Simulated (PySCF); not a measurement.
# F2HfS: changing the method

Starting from one script, swap the method and compare what comes out for F2HfS.

Method: method and basis as typed in the scripts; program: PySCF 2.14.0.

1 further run of the same task is left out (it didn't finish).

**1. The starting structure**

F2HfS: 4 atoms, charge 0, spin multiplicity 1.

Bond lengths: Hf1–S2 2.304 Å, Hf1–F3 1.977 Å, Hf1–F4 1.977 Å. Angles: S2–Hf1–F3 108.8°, S2–Hf1–F4 108.8°, F3–Hf1–F4 111.2°.

As a file:

```mol
F2HfS
  3D, bonds by distance, orders not assigned

  4  3  0  0  0  0  0  0  0  0999 V2000
    0.0000    0.1752   -0.1537 Hf  0  0
    0.0000   -0.3867    2.0811 S   0  0
    1.6312   -0.5607   -0.9940 F   0  0
   -1.6312   -0.5607   -0.9940 F   0  0
  1  2  8  0
  1  3  8  0
  1  4  8  0
M  END
```

**2. Base script**

input.py reads:

```python
from pyscf import gto, scf, mp

mol = gto.M(
    atom='Hf 0 0.1752 -0.1537; S 0 -0.3867 2.0811; F 1.6312 -0.5607 -0.994; F -1.6312 -0.5607 -0.994',
    basis='crenbl',
    ecp={'Hf': 'crenbl', 'S': 'crenbl', 'F': 'crenbl'},
    charge=0,
    spin=0,
    verbose=4,
)
mf = scf.RHF(mol)
mf.level_shift = 0.3
mf.kernel()
mp.MP2(mf).kernel()
mf.dip_moment()
print('orbital energies (hartree):', mf.mo_energy[..., max(0, mol.nelec[1]-3):mol.nelec[0]+3].round(4))
```

Command:

```bash
$ OMP_NUM_THREADS=1 python input.py
```

Log, shortened:

```text
[lines on the frontier levels of each cycle are left out]
PySCF version 2.14.0

[INPUT] verbose = 4
[INPUT] num. atoms = 4
[INPUT] num. electrons = 32
[INPUT] charge = 0
[INPUT] spin (= nelec alpha-beta = 2S) = 0
[INPUT] symmetry False subgroup None
[INPUT] Mole.unit = angstrom
[INPUT] Symbol           X                Y                Z      unit          X                Y                Z       unit  Magmom
[INPUT]  1 Hf     0.000000000000   0.175200000000  -0.153700000000 AA    0.000000000000   0.331080017024  -0.290450905346 Bohr   0.0
[INPUT]  2 S      0.000000000000  -0.386700000000   2.081100000000 AA    0.000000000000  -0.730757092369   3.932709037832 Bohr   0.0
[INPUT]  3 F      1.631200000000  -0.560700000000  -0.994000000000 AA    3.082521254391  -1.059569438044  -1.878387767818 Bohr   0.0
[INPUT]  4 F     -1.631200000000  -0.560700000000  -0.994000000000 AA   -3.082521254391  -1.059569438044  -1.878387767818 Bohr   0.0

nuclear repulsion = 82.2044533617919
number of shells = 38
number of NR pGTOs = 88
number of NR cGTOs = 88
basis = crenbl
ecp = {'Hf': 'crenbl', 'S': 'crenbl', 'F': 'crenbl'}

******** <class 'pyscf.scf.hf.RHF'> ********
method = RHF
initial guess = minao
damping factor = 0
level_shift factor = 0.3
DIIS = <class 'pyscf.scf.diis.CDIIS'>
diis_start_cycle = 1
diis_space = 8
diis_damp = 0
SCF conv_tol = 1e-09
SCF conv_tol_grad = None
SCF max_cycles = 50
direct_scf = True
direct_scf_tol = 1e-13
Set gradient conv threshold to 3.16228e-05
Initial guess from minao.
init E= -66.063820290495
cycle= 1 E= -105.938093962731  delta_E= -39.9  |g|= 1.69  |ddm|= 9.58
cycle= 2 E= -106.17381481963  delta_E= -0.236  |g|= 0.458  |ddm|= 1.63
cycle= 3 E= -106.206876335745  delta_E= -0.0331  |g|= 0.122  |ddm|= 0.564
cycle= 4 E= -106.212096800223  delta_E= -0.00522  |g|= 0.0466  |ddm|= 0.174
cycle= 5 E= -106.214594780881  delta_E= -0.0025  |g|= 0.0308  |ddm|= 0.123
cycle= 6 E= -106.21605260681  delta_E= -0.00146  |g|= 0.0188  |ddm|= 0.125
cycle= 7 E= -106.216806440998  delta_E= -0.000754  |g|= 0.0111  |ddm|= 0.0877
cycle= 8 E= -106.21708625096  delta_E= -0.00028  |g|= 0.0063  |ddm|= 0.0495
cycle= 9 E= -106.217177128227  delta_E= -9.09e-05  |g|= 0.00343  |ddm|= 0.0267
cycle= 10 E= -106.217202336658  delta_E= -2.52e-05  |g|= 0.00176  |ddm|= 0.0135
cycle= 11 E= -106.217208470712  delta_E= -6.13e-06  |g|= 0.000886  |ddm|= 0.00642
cycle= 12 E= -106.217209935334  delta_E= -1.46e-06  |g|= 0.000446  |ddm|= 0.00305
cycle= 13 E= -106.21721030208  delta_E= -3.67e-07  |g|= 0.000228  |ddm|= 0.0015
cycle= 14 E= -106.217210397373  delta_E= -9.53e-08  |g|= 0.000129  |ddm|= 0.00074
cycle= 15 E= -106.21721042981  delta_E= -3.24e-08  |g|= 6.97e-05  |ddm|= 0.000422
cycle= 16 E= -106.217210440258  delta_E= -1.04e-08  |g|= 4.05e-05  |ddm|= 0.000227
cycle= 17 E= -106.217210444022  delta_E= -3.76e-09  |g|= 2.28e-05  |ddm|= 0.000138
cycle= 18 E= -106.217210445164  delta_E= -1.14e-09  |g|= 1.3e-05  |ddm|= 7.64e-05
cycle= 19 E= -106.217210445512  delta_E= -3.48e-10  |g|= 7.43e-06  |ddm|= 4.24e-05
Extra cycle  E= -106.217210445615  delta_E= -1.03e-10  |g|= 4.87e-06  |ddm|= 2.31e-05
converged SCF energy = -106.217210445615

******** <class 'pyscf.mp.mp2.RMP2'> ********
nocc = 16, nmo = 88
E(RMP2) = -106.80710515303  E_corr = -0.589894707414947
E(SCS-RMP2) = -106.780483065947  E_corr = -0.563272620331095
E_corr(same-spin) = -0.166847340654048
E_corr(oppo-spin) = -0.4230473667609
Dipole moment(X, Y, Z, Debye):  0.00000,  6.46644, -3.51593
orbital energies (hartree): [-0.4076 -0.3619 -0.3589 -0.0621  0.0227  0.0303]
```

Run time: 3.4 s. Hardware: 1 thread of Arm Neoverse N1, shared host; peak memory 0.22 GiB.

It gives: E(SCF) = -106.217210 Eh, E(MP2) − E(SCF) = -0.58989 Eh, μ = 7.36 D (of the SCF density).

**3. ROHF**

Edit 1 changes SCF type: RHF → ROHF.

input.py, as its differences from that of step 2:

```diff
@@ -10,3 +10,3 @@
 )
-mf = scf.RHF(mol)
+mf = scf.ROHF(mol)
 mf.level_shift = 0.3
```

Command:

```bash
$ OMP_NUM_THREADS=1 python input.py
```

Log, shortened:

```text
[lines on the frontier levels of each cycle are left out]
[... 22 set-up lines left out, the same as in an earlier log ...]
******** <class 'pyscf.scf.rohf.ROHF'> ********
method = ROHF
[... 12 set-up lines left out, the same as in an earlier log ...]
num. doubly occ = 16  num. singly occ = 0
[... 1 set-up line left out, the same as in an earlier log ...]
init E= -66.063820290495
cycle= 1 E= -105.938093962731  delta_E= -39.9  |g|= 1.69  |ddm|= 6.78
cycle= 2 E= -106.17381481963  delta_E= -0.236  |g|= 0.458  |ddm|= 1.15
cycle= 3 E= -106.206876335745  delta_E= -0.0331  |g|= 0.122  |ddm|= 0.399
cycle= 4 E= -106.212096800224  delta_E= -0.00522  |g|= 0.0466  |ddm|= 0.123
cycle= 5 E= -106.214594780881  delta_E= -0.0025  |g|= 0.0308  |ddm|= 0.0872
cycle= 6 E= -106.216052606811  delta_E= -0.00146  |g|= 0.0188  |ddm|= 0.0886
cycle= 7 E= -106.216806440998  delta_E= -0.000754  |g|= 0.0111  |ddm|= 0.062
cycle= 8 E= -106.21708625096  delta_E= -0.00028  |g|= 0.0063  |ddm|= 0.035
cycle= 9 E= -106.217177128226  delta_E= -9.09e-05  |g|= 0.00343  |ddm|= 0.0189
cycle= 10 E= -106.217202336658  delta_E= -2.52e-05  |g|= 0.00176  |ddm|= 0.00952
cycle= 11 E= -106.217208470712  delta_E= -6.13e-06  |g|= 0.000886  |ddm|= 0.00454
cycle= 12 E= -106.217209935334  delta_E= -1.46e-06  |g|= 0.000446  |ddm|= 0.00216
cycle= 13 E= -106.217210302081  delta_E= -3.67e-07  |g|= 0.000228  |ddm|= 0.00106
cycle= 14 E= -106.217210397373  delta_E= -9.53e-08  |g|= 0.000129  |ddm|= 0.000523
cycle= 15 E= -106.217210429809  delta_E= -3.24e-08  |g|= 6.97e-05  |ddm|= 0.000299
cycle= 16 E= -106.217210440258  delta_E= -1.04e-08  |g|= 4.05e-05  |ddm|= 0.000161
cycle= 17 E= -106.217210444023  delta_E= -3.76e-09  |g|= 2.28e-05  |ddm|= 9.79e-05
cycle= 18 E= -106.217210445164  delta_E= -1.14e-09  |g|= 1.3e-05  |ddm|= 5.4e-05
cycle= 19 E= -106.217210445512  delta_E= -3.48e-10  |g|= 7.43e-06  |ddm|= 2.99e-05
Extra cycle  E= -106.217210445616  delta_E= -1.04e-10  |g|= 4.87e-06  |ddm|= 1.64e-05
converged SCF energy = -106.217210445616

WARN: RMP2 method does not support ROHF method. ROHF object is converted to UHF object and UMP2 method is called.

******** <class 'pyscf.mp.ump2.UMP2'> ********
nocc = (np.int64(16), np.int64(16)), nmo = (88, 88)
E(UMP2) = -106.807105153031  E_corr = -0.589894707414961
E(SCS-UMP2) = -106.780483065947  E_corr = -0.563272620331107
E_corr(same-spin) = -0.166847340654052
E_corr(oppo-spin) = -0.423047366760908
Dipole moment(X, Y, Z, Debye):  0.00000,  6.46644, -3.51593
orbital energies (hartree): [-0.4076 -0.3619 -0.3589 -0.0621  0.0227  0.0303]
```

Run time: 5.5 s. Hardware: 1 thread of Arm Neoverse N1, shared host; peak memory 0.24 GiB.

This run: E(SCF) = -106.217210 Eh (no change), E(MP2) − E(SCF) = -0.58989 Eh, μ = 7.36 D (of the SCF density).

**4. Bhandhlyp (RKS)**

Edit 2 changes functional: none (Hartree–Fock) → bhandhlyp; SCF type: RHF → RKS; step after the SCF: mp2 → analyze.

input.py, as its differences from that of step 2:

```diff
@@ -1,2 +1,2 @@
-from pyscf import gto, scf, mp
+from pyscf import gto, dft
 
@@ -10,6 +10,6 @@
 )
-mf = scf.RHF(mol)
+mf = dft.RKS(mol, xc='bhandhlyp')
 mf.level_shift = 0.3
 mf.kernel()
-mp.MP2(mf).kernel()
+mf.mulliken_pop()
 mf.dip_moment()
```

Command:

```bash
$ OMP_NUM_THREADS=1 python input.py
```

Log:

```text
[... 22 set-up lines left out, the same as in an earlier log ...]
******** <class 'pyscf.dft.rks.RKS'> ********
method = RKS
[... 12 set-up lines left out, the same as in an earlier log ...]
XC library pyscf.dft.libxc version 7.0.0
    S. Lehtola, C. Steigemann, M. J.T. Oliveira, and M. A.L. Marques.,  SoftwareX 7, 1–5 (2018)
XC functionals = bhandhlyp
    A. D. Becke.,  J. Chem. Phys. 98, 1372 (1993)
    Defined through Gaussian implementation.
radial grids:
    Treutler-Ahlrichs [JCP 102, 346 (1995); DOI:10.1063/1.469408] (M4) radial grids
[... 1 set-up line left out, the same as in an earlier log ...]
becke partition: Becke, JCP 88, 2547 (1988); DOI:10.1063/1.454033
pruning grids: <function nwchem_prune>
grids dens level: 3
symmetrized grids: False
atomic radii adjust function: <function treutler_atomic_radii_adjust>
small_rho_cutoff = 0
[... 2 set-up lines left out, the same as in an earlier log ...]
tot grids = 71200
init E= -67.640485543988
  HOMO = -0.356087829834804  LUMO = -0.130807389140289  gap/eV = 6.13019
cycle= 1 E= -107.054787067165  delta_E= -39.4  |g|= 1.27  |ddm|= 9.13
  HOMO = -0.23079904723399  LUMO = 0.0587741037786471  gap/eV = 7.87969
cycle= 2 E= -107.181941542798  delta_E= -0.127  |g|= 0.969  |ddm|= 1.61
  HOMO = -0.304601484371849  LUMO = 0.165589592180726  gap/eV = 12.79455
cycle= 3 E= -107.333129484547  delta_E= -0.151  |g|= 0.162  |ddm|= 0.961
  HOMO = -0.323743292149516  LUMO = 0.181281947014043  gap/eV = 13.74244
cycle= 4 E= -107.343281812707  delta_E= -0.0102  |g|= 0.0663  |ddm|= 0.394
  HOMO = -0.306228824113731  LUMO = 0.1700749176503  gap/eV = 12.96088
cycle= 5 E= -107.345253933083  delta_E= -0.00197  |g|= 0.0292  |ddm|= 0.0959
  HOMO = -0.3047806133437  LUMO = 0.168110093398997  gap/eV = 12.86801
cycle= 6 E= -107.346081284937  delta_E= -0.000827  |g|= 0.015  |ddm|= 0.0617
  HOMO = -0.304946004529073  LUMO = 0.169099423888961  gap/eV = 12.89943
cycle= 7 E= -107.346508815033  delta_E= -0.000428  |g|= 0.00995  |ddm|= 0.0583
  HOMO = -0.304760083628413  LUMO = 0.169837273546578  gap/eV = 12.91445
cycle= 8 E= -107.346705390151  delta_E= -0.000197  |g|= 0.00621  |ddm|= 0.0401
  HOMO = -0.304440281447893  LUMO = 0.169941208392831  gap/eV = 12.90858
cycle= 9 E= -107.346794622498  delta_E= -8.92e-05  |g|= 0.00395  |ddm|= 0.0264
  HOMO = -0.304419139098075  LUMO = 0.169904598520359  gap/eV = 12.90701
cycle= 10 E= -107.346831395128  delta_E= -3.68e-05  |g|= 0.00239  |ddm|= 0.0157
  HOMO = -0.304222511954061  LUMO = 0.170008534417643  gap/eV = 12.90448
cycle= 11 E= -107.34684506917  delta_E= -1.37e-05  |g|= 0.00147  |ddm|= 0.00963
  HOMO = -0.304198698549683  LUMO = 0.16998832078399  gap/eV = 12.90329
cycle= 12 E= -107.346849915193  delta_E= -4.85e-06  |g|= 0.000859  |ddm|= 0.00547
  HOMO = -0.304184990494723  LUMO = 0.170008427434987  gap/eV = 12.90346
cycle= 13 E= -107.346851552373  delta_E= -1.64e-06  |g|= 0.000522  |ddm|= 0.00324
  HOMO = -0.30415215531551  LUMO = 0.169998162025302  gap/eV = 12.90229
cycle= 14 E= -107.346852129257  delta_E= -5.77e-07  |g|= 0.000312  |ddm|= 0.00191
  HOMO = -0.304152963587486  LUMO = 0.169995103573104  gap/eV = 12.90223
cycle= 15 E= -107.346852328562  delta_E= -1.99e-07  |g|= 0.000184  |ddm|= 0.00113
  HOMO = -0.30414487145122  LUMO = 0.169991381425361  gap/eV = 12.90190
cycle= 16 E= -107.346852397417  delta_E= -6.89e-08  |g|= 0.00011  |ddm|= 0.000667
  HOMO = -0.30414368921015  LUMO = 0.169990960607812  gap/eV = 12.90186
cycle= 17 E= -107.346852420726  delta_E= -2.33e-08  |g|= 6.49e-05  |ddm|= 0.000386
  HOMO = -0.304143387731509  LUMO = 0.16999034189549  gap/eV = 12.90184
cycle= 18 E= -107.346852428612  delta_E= -7.89e-09  |g|= 3.8e-05  |ddm|= 0.000224
  HOMO = -0.304142934729593  LUMO = 0.169989780261331  gap/eV = 12.90181
cycle= 19 E= -107.346852431256  delta_E= -2.64e-09  |g|= 2.25e-05  |ddm|= 0.000129
  HOMO = -0.304143031341862  LUMO = 0.169989978216452  gap/eV = 12.90182
cycle= 20 E= -107.346852432156  delta_E= -9e-10  |g|= 1.3e-05  |ddm|= 7.64e-05
  HOMO = -0.304146011368834  LUMO = -0.130009811526008  gap/eV = 4.73849
Extra cycle  E= -107.346852432493  delta_E= -3.37e-10  |g|= 1.15e-05  |ddm|= 6.46e-05
converged SCF energy = -107.346852432493
 ** Mulliken pop  **
pop of  0 Hf 5s          -0.51750
pop of  0 Hf 6s           2.71053
pop of  0 Hf 7s          -0.23478
pop of  0 Hf 8s           0.43733
pop of  0 Hf 9s          -0.03835
pop of  0 Hf 5px         -0.38243
pop of  0 Hf 5py         -0.37086
pop of  0 Hf 5pz         -0.37927
pop of  0 Hf 6px          0.85659
pop of  0 Hf 6py          0.83116
pop of  0 Hf 6pz          0.85144
pop of  0 Hf 7px          1.21535
pop of  0 Hf 7py          1.20911
pop of  0 Hf 7pz          1.19584
pop of  0 Hf 8px          0.35991
pop of  0 Hf 8py          0.33833
pop of  0 Hf 8pz          0.38662
pop of  0 Hf 9px          0.08342
pop of  0 Hf 9py          0.10462
pop of  0 Hf 9pz          0.10652
pop of  0 Hf 5dxy         0.03708
pop of  0 Hf 5dyz         0.09442
pop of  0 Hf 5dz^2        0.08275
pop of  0 Hf 5dxz         0.07348
pop of  0 Hf 5dx2-y2      0.03145
pop of  0 Hf 6dxy         0.11944
pop of  0 Hf 6dyz         0.22461
pop of  0 Hf 6dz^2        0.22545
pop of  0 Hf 6dxz         0.20339
pop of  0 Hf 6dx2-y2      0.09926
pop of  0 Hf 7dxy         0.03123
pop of  0 Hf 7dyz         0.19151
pop of  0 Hf 7dz^2        0.12205
pop of  0 Hf 7dxz         0.14921
pop of  0 Hf 7dx2-y2      0.04261
pop of  0 Hf 8dxy         0.01379
pop of  0 Hf 8dyz         0.03969
pop of  0 Hf 8dz^2        0.01806
pop of  0 Hf 8dxz         0.04599
pop of  0 Hf 8dx2-y2      0.01875
pop of  1 S 3s           -0.00008
pop of  1 S 4s           -0.21971
pop of  1 S 5s            1.21190
pop of  1 S 6s            0.94711
pop of  1 S 3px          -0.00045
pop of  1 S 3py          -0.00040
pop of  1 S 3pz          -0.00040
pop of  1 S 4px          -0.00747
pop of  1 S 4py          -0.00676
pop of  1 S 4pz          -0.00726
pop of  1 S 5px           0.72611
pop of  1 S 5py           0.65570
pop of  1 S 5pz           0.70060
pop of  1 S 6px           0.88096
pop of  1 S 6py           0.78518
pop of  1 S 6pz           0.61620
pop of  2 F 2s           -0.05769
pop of  2 F 3s            0.99024
pop of  2 F 4s            0.48727
pop of  2 F 5s            0.59048
pop of  2 F 2px           0.03435
pop of  2 F 2py           0.03487
pop of  2 F 2pz           0.03534
pop of  2 F 3px           0.35214
pop of  2 F 3py           0.35843
pop of  2 F 3pz           0.36259
pop of  2 F 4px           0.83051
pop of  2 F 4py           0.83131
pop of  2 F 4pz           0.84164
pop of  2 F 5px           0.59761
pop of  2 F 5py           0.63239
pop of  2 F 5pz           0.62402
pop of  3 F 2s           -0.05769
pop of  3 F 3s            0.99024
pop of  3 F 4s            0.48727
pop of  3 F 5s            0.59048
pop of  3 F 2px           0.03435
pop of  3 F 2py           0.03487
pop of  3 F 2pz           0.03534
pop of  3 F 3px           0.35214
pop of  3 F 3py           0.35843
pop of  3 F 3pz           0.36259
pop of  3 F 4px           0.83051
pop of  3 F 4py           0.83131
pop of  3 F 4pz           0.84164
pop of  3 F 5px           0.59761
pop of  3 F 5py           0.63239
pop of  3 F 5pz           0.62402
 ** Mulliken atomic charges  **
charge of    0Hf =      1.37221
charge of    1S =     -0.28124
charge of    2F =     -0.54549
charge of    3F =     -0.54549
Dipole moment(X, Y, Z, Debye): -0.00000,  5.81636, -2.77532
orbital energies (hartree): [-0.3478 -0.3128 -0.3041 -0.13   -0.0545 -0.0542]
```

Run time: 14 s. Hardware: 1 thread of Arm Neoverse N1, shared host; peak memory 0.39 GiB.

This run: E(SCF) = -107.346852 Eh, μ = 6.44 D.

(Continued in part 2 of 2.)
